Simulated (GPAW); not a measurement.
# Ti2Rh (I4/mmm) in GPAW: band structure with PBEsol

Aim: the band structure of Ti2Rh with PBEsol.

Everything below comes from runs of GPAW 26.7.0. Logs are shortened: lines on timing, memory, paths and dates and some standing lists are left out, and cuts for length are marked. The log counts tension as positive stress, the text compression.

## 1. The crystal as given

Symmetry: I4/mmm, No. 139, tetragonal system. The conventional cell has a = 3.052 Å, b = 3.052 Å, c = 9.816 Å, α = 90.00°, β = 90.00°, γ = 90.00°. Around Rh (site symmetry 4/mmm) lie 8 Ti at 2.68 Å and 4 Rh at 3.05 Å. Ti (site symmetry 4mm) has 4 Rh at 2.68 Å and 8 Ti at 2.77 to 3.05 Å as nearest neighbours.

The cell comes from a database or a generator and needn't be the stable form of this composition.

## 2. Band structure, PBEsol

File run.py:

```python
from ase import Atoms
from ase.dft.bandgap import bandgap
from ase.io import write
from ase.units import GPa
from gpaw import GPAW, PW, setup_paths

setup_paths.insert(0, '.')

atoms = Atoms(['Rh', 'Ti', 'Ti'],
              cell=[[-1.52599509, 1.52599509, 4.9079679],
                    [1.52599509, -1.52599509, 4.9079679],
                    [1.52599509, 1.52599509, -4.9079679]],
              scaled_positions=[[0.0, 0.0, 0.0],
                                [0.33842106, 0.33842106, 0.0],
                                [0.66157894, 0.66157894, 0.0]],
              pbc=True)

calc = GPAW(mode=PW(600),
            xc='PBEsol',
            kpts={'size': (8, 8, 8), 'gamma': True},
            occupations={'name': 'fermi-dirac', 'width': 0.05},
            nbands=36,
            convergence={'density': 1e-05, 'energy': 1e-05},
            maxiter=150,
            txt='gpaw.txt')
atoms.calc = calc
energy = atoms.get_potential_energy()
forces = atoms.get_forces()
stress = atoms.get_stress()
calc.write('gs.gpw')
write('result.traj', atoms)
print(f'Energy: {energy:.6f} eV')
print('Forces (eV/A):')
print(forces.round(4))
print('Stress (GPa):', (stress / GPa).round(3))
print('Fermi level:', round(calc.get_fermi_level(), 4), 'eV')
print(f'Gap: {bandgap(calc)[0]:.4f} eV, direct: {bandgap(calc, direct=True)[0]:.4f} eV')

path = atoms.cell.bandpath('GXYSGZS1NPY1Z,XP', npoints=80, eps=1e-4)
bs_calc = calc.fixed_density(kpts=path, symmetry='off', nbands=51,
                             convergence={'bands': 'CBM+6.0', 'eigenstates': 1e-6}, txt='bands.txt')
bs = bs_calc.band_structure()
bs.write('bs.json')
print(f'Gap on the path: {bandgap(bs_calc)[0]:.4f} eV')
```

Potentials or basis: PAW data sets generated in the run's folder for this functional, pw.

Launch:

```console
gpaw-setup -f PBEsol Rh Ti
OMP_NUM_THREADS=1 python run.py
```

gpaw.txt:

```text
__  _  _
 | _ |_)|_||  |
 |__||  | ||/\| - 26.7.0

Input parameters:
  mode=PW(ecut=600.0),
  convergence={'density': 1e-05, 'energy': 1e-05},
  kpts=MonkhorstPack(size=(8, 8, 8), gamma=True),
  maxiter=150,
  nbands=36,
  occupations=Occupations(name='fermi-dirac', width=0.05),
  xc=XC(name='PBEsol')

Diagonalizing LCAO Hamiltonian
Converting LCAO to pw mode

       Ti

       Ti

       Rh

Atoms  # Å, Bohr magnetons
|   | symbol |         x |        y |        z |    initial magnetic moments |
|---|--------|-----------|----------|----------|-----------------------------|
| 0 |     Rh |  0.000000 | 0.000000 | 0.000000 | ( 0.0000,  0.0000,  0.0000) |
| 1 |     Ti | -0.000000 | 0.000000 | 3.321919 | ( 0.0000,  0.0000,  0.0000) |
| 2 |     Ti | -0.000000 | 0.000000 | 6.494016 | ( 0.0000,  0.0000,  0.0000) |

Unit cell  # Å
| periodic |         x |         y |         z |  lengths |     angles |
|----------|-----------|-----------|-----------|----------|------------|
|      yes | -1.525995 |  1.525995 |  4.907968 | 5.361480 | 146.927493 |
|      yes |  1.525995 | -1.525995 |  4.907968 | 5.361480 | 146.927493 |
|      yes |  1.525995 |  1.525995 | -4.907968 | 5.361480 |  47.471152 |

Number of symmetries: 16
Symmetry operations  # r_c * U_cc + t_c -> r_c
|    | kind |            matrix            |
|----|------|------------------------------|
|  0 |  σ   |  1, 1, 1,  0, 0,-1,  0,-1, 0 |
|  1 |  C4  |  1, 1, 1,  0, 0,-1, -1, 0, 0 |
|  2 |  E   |  1, 0, 0,  0, 1, 0,  0, 0, 1 |
|  3 |  σ   |  1, 0, 0,  0, 1, 0, -1,-1,-1 |
|  4 |  σ   |  0, 1, 0,  1, 0, 0,  0, 0, 1 |
|  5 |  C2  |  0, 1, 0,  1, 0, 0, -1,-1,-1 |
|  6 |  C2  |  0, 0, 1, -1,-1,-1,  1, 0, 0 |
|  7 |  S4  |  0, 0, 1, -1,-1,-1,  0, 1, 0 |
|  8 |  C4  |  0, 0,-1,  1, 1, 1,  0,-1, 0 |
|  9 |  σ   |  0, 0,-1,  1, 1, 1, -1, 0, 0 |
| 10 |  σ   |  0,-1, 0, -1, 0, 0,  1, 1, 1 |
| 11 |  C2  |  0,-1, 0, -1, 0, 0,  0, 0,-1 |
| 12 |  C2  | -1, 0, 0,  0,-1, 0,  1, 1, 1 |
| 13 |  i   | -1, 0, 0,  0,-1, 0,  0, 0,-1 |
| 14 |  S4  | -1,-1,-1,  0, 0, 1,  1, 0, 0 |
| 15 |  C2  | -1,-1,-1,  0, 0, 1,  0, 1, 0 |

BZ-sampling:
  Number of BZ points: 512
  Number of IBZ points: 59

  Monkhorst-Pack size: [8, 8, 8]
  Monkhorst-Pack shift: [0.0625, 0.0625, 0.0625]

K-points  # in reciprocal-cell coordinates
|     |                                coordinates |     weight |
|-----|--------------------------------------------|------------|
|   0 | (  0.00000000,   0.00000000,   0.00000000) | 0.00195312 |
|   1 | (  0.12500000,  -0.12500000,   0.00000000) | 0.00781250 |
|   2 | (  0.12500000,  -0.12500000,   0.12500000) | 0.00781250 |
|   3 | (  0.12500000,   0.00000000,   0.00000000) | 0.01562500 |
|   4 | (  0.12500000,   0.12500000,  -0.12500000) | 0.00390625 |
|   5 | (  0.25000000,  -0.25000000,   0.00000000) | 0.00781250 |
|   6 | (  0.25000000,  -0.25000000,   0.12500000) | 0.01562500 |
|   7 | (  0.25000000,  -0.25000000,   0.25000000) | 0.00781250 |
|   8 | (  0.25000000,  -0.12500000,   0.00000000) | 0.03125000 |
|   9 | (  0.25000000,  -0.12500000,   0.12500000) | 0.01562500 |
| ... |                                            |            |
|  58 | (  0.50000000,   0.50000000,   0.50000000) | 0.00195312 |

Plane wave coefficients: 1546
Cutoff: 600.0 eV

Spin-components: 1 (collinear spins)
Bands:           36
Projectors:      18
Spin-degeneracy: 2
Datatype:        complex128

Parallelization:
  kpt:    1
  domain: 1
  band:   1

Density:
  Valence electrons: 39.0
  Components: 1
  Grid points: [32 32 32]
  Charge: 0.0  # |e|

Potential:
  Grid points: [32 32 32]

species:
  Rh:
    name:    Rhodium
    Z:       45.0
    valence: 15
    core:    30
    charge:  0.0  # [|e|]
    compensation charges:
      type: gauss
      rc: 0.38  # [Å]
      lmax: 2
    cutoffs:
      filter: 2.48  # [Å]
      core: 2.35  # [Å]
    projectors
    | kind |    occ | energy [eV] | rcut [Å] |
    |------|--------|-------------|----------|
    |   5s |  1.000 |      -4.322 |    1.270 |
    |   4p |  6.000 |     -50.387 |    1.381 |
    |   5p |  0.000 |      -0.797 |    1.381 |
    |   4d |  8.000 |      -5.955 |    1.244 |
    |    s |        |      22.889 |    1.270 |
    |    d |        |      21.257 |    1.244 |

    Using partial waves for Rh as LCAO basis

  Ti:
    name:    Titanium
    Z:       22.0
    valence: 12
    core:    10
    charge:  0.0  # [|e|]
    compensation charges:
      type: gauss
      rc: 0.38  # [Å]
      lmax: 2
    cutoffs:
      filter: 2.23  # [Å]
      core: 1.02  # [Å]
    projectors
    | kind |    occ | energy [eV] | rcut [Å] |
    |------|--------|-------------|----------|
    |   3s |  2.000 |     -62.441 |    1.270 |
    |   4s |  2.000 |      -4.477 |    1.270 |
    |   3p |  6.000 |     -38.776 |    1.058 |
    |   4p |  0.000 |      -1.449 |    1.058 |
    |   3d |  2.000 |      -4.275 |    1.058 |
    |    d |        |      22.937 |    1.058 |

    Using partial waves for Ti as LCAO basis

Reference energy: -176465.156742  # eV

eigensolver:
  PPCG
  Converge bands: occupied
  niter=2

density mixing:
  MSR1-Mixer
  Pratt-step length: 0.05
  Maximum mixing coefficient: 0.75
  Old densities: 10
  SVD Regularization: 0.005
  Good broyden scale: 1.0
  Trust region scale: 1.0
  Backstep threshold: 4.0
  History deletion threshold: 6.0
  Fourier metric: weight=20.0, sigma=0.015

occupation numbers:
  Fermi-Dirac:
    width: 0.0500  # eV

poisson solver:
  ecut: 4800.0  # eV

xc functional:
  name: PBEsol with 2 nearest neighbor stencil

convergence criteria:
[... 6 lines left out ...]
|iter     | |      energy | eigst |  dens |
|---------|-|-------------|-------|-------|
|iter:   1| |  -26.852318 | +0.20 |       |
|iter:   2| |  -25.640819 | -1.89 | -1.05 |
|iter:   3| |  -24.670809 | -1.76 | -1.15 |
|iter:   4| |  -24.396294 | -1.92 | -1.43 |
|iter:   5| |  -24.390583 | -3.19 | -1.97 |
|iter:   6| |  -24.393372 | -3.09 | -2.23 |
|iter:   7| |  -24.393506 | -5.28 | -3.25 |
|iter:   8| |  -24.393577c| -5.55 | -3.62 |
|iter:   9| |  -24.393586c| -6.93 | -4.04 |
|iter:  10| |  -24.393587c| -7.87c| -4.66 |
|iter:  11| |  -24.393587c| -8.12c| -5.18c|

Converged in 11 steps
Energy contributions relative to reference atoms: (reference = -176465.156742)

Energy contributions:
  Kinetic:           3.840414
  Coulomb:          -7.178170
  Zero:              0.057326
  External:          0.000000
  Xc:              -21.106444
  Entropy:          -0.013428
  Spinorbit:         0.000000
  ----------------------------
  Free energy:     -24.400301
  Extrapolated:    -24.393587

dipole moment: (-14.379689, -14.379689, 16.483500)  # |e|*Ang

Fermi level: 10.024
Eigenvalues  # (at kpt = [0.000, 0.000, 0.000])
| band index |      eig [eV] | occ [0-2] |
|------------|---------------|-----------|
|          0 |       -46.513 |     2.000 |
|        ... |               |           |
|         11 |         3.110 |     2.000 |
|         12 |         5.589 |     2.000 |
|         13 |         5.633 |     2.000 |
|         14 |         7.531 |     2.000 |
|         15 |         7.774 |     2.000 |
|         16 |         7.774 |     2.000 |
[... 8 lines left out ...]
|         25 |        12.327 |     0.000 |
|         26 |        13.059 |     0.000 |
|        ... |               |           |
|         35 |        28.636 |     0.000 |

No gap
No difference between direct/indirect transitions

Forces  # eV/Ang
|        x |       y |        z |
|----------|---------|----------|
| -0.00000 | 0.00000 |  0.00000 |  # Rh   0
|  0.00000 | 0.00000 | -0.01892 |  # Ti   1
|  0.00000 | 0.00000 |  0.01892 |  # Ti   2

Stress tensor  # eV/Ang^3
|         x |         y |         z |
|-----------|-----------|-----------|
|  0.021702 |  0.000000 | -0.000000 |
|  0.000000 |  0.021702 | -0.000000 |
| -0.000000 | -0.000000 |  0.027625 |

# Writing to gs.gpw (mode='')
```

Run time: 6.1 min. Hardware: 1 thread of Intel Xeon at 2.50GHz (Skylake/Cascade Lake), shared host; peak memory 0.46 GiB.

What came out:

```yaml
Free_energy: -24.4003 eV
Pressure: -3.8 GPa
Largest_force: 0.019 eV/Å
Band_gap_along_the_path: none (metal or under the smearing width)
```

Forces on the atoms (eV/Å):
```
Rh   0.000  0.000  0.000
Ti   0.000  0.000 -0.019
Ti   0.000  0.000  0.019
```

Levels at the corners of the path, in eV from the Fermi level:
```
point  band 17  band 18  band 19  band 20  band 21  band 22
    Γ    -2.25    -1.74    -1.54     1.43     1.43     1.53
    X    -1.41    -0.58    -0.55    -0.43     0.19     1.51
    Y    -1.52    -0.67    -0.63    -0.60     0.23     1.45
    S    -2.38    -0.70    -0.25     0.54     0.54     0.84
    Γ    -2.25    -1.74    -1.54     1.43     1.43     1.53
    Z    -2.32    -1.69    -0.51     0.60     0.72     0.72
   S1    -2.38    -0.70    -0.25     0.54     0.54     0.84
    N    -2.57    -0.52    -0.36     0.52     0.57     0.92
    P    -1.19    -1.19    -0.55     0.18     0.60     0.60
   Y1    -1.52    -0.67    -0.63    -0.60     0.23     1.45
    Z    -2.32    -1.69    -0.51     0.60     0.72     0.72
    X    -1.41    -0.58    -0.55    -0.43     0.19     1.51
    P    -1.19    -1.19    -0.55     0.18     0.60     0.60
```

Caveat: the k mesh is coarse (spacing up to 0.36 Å⁻¹), so the values aren't converged; the program warned that so skewed a cell can give wrong results.

## 3. The reference run

An earlier run on the cell as given: functional PBEsol; potentials or basis PAW data sets generated in the run's folder for this functional; cutoff 600 eV; basis pw; k mesh 12 × 12 × 12; occupations fermi-dirac, width 0.05 eV; no spin polarisation.

- Pressure: -3.8 GPa
- Largest force: 0.017 eV/Å
- Band gap on the k mesh: none (metal or under the smearing width)
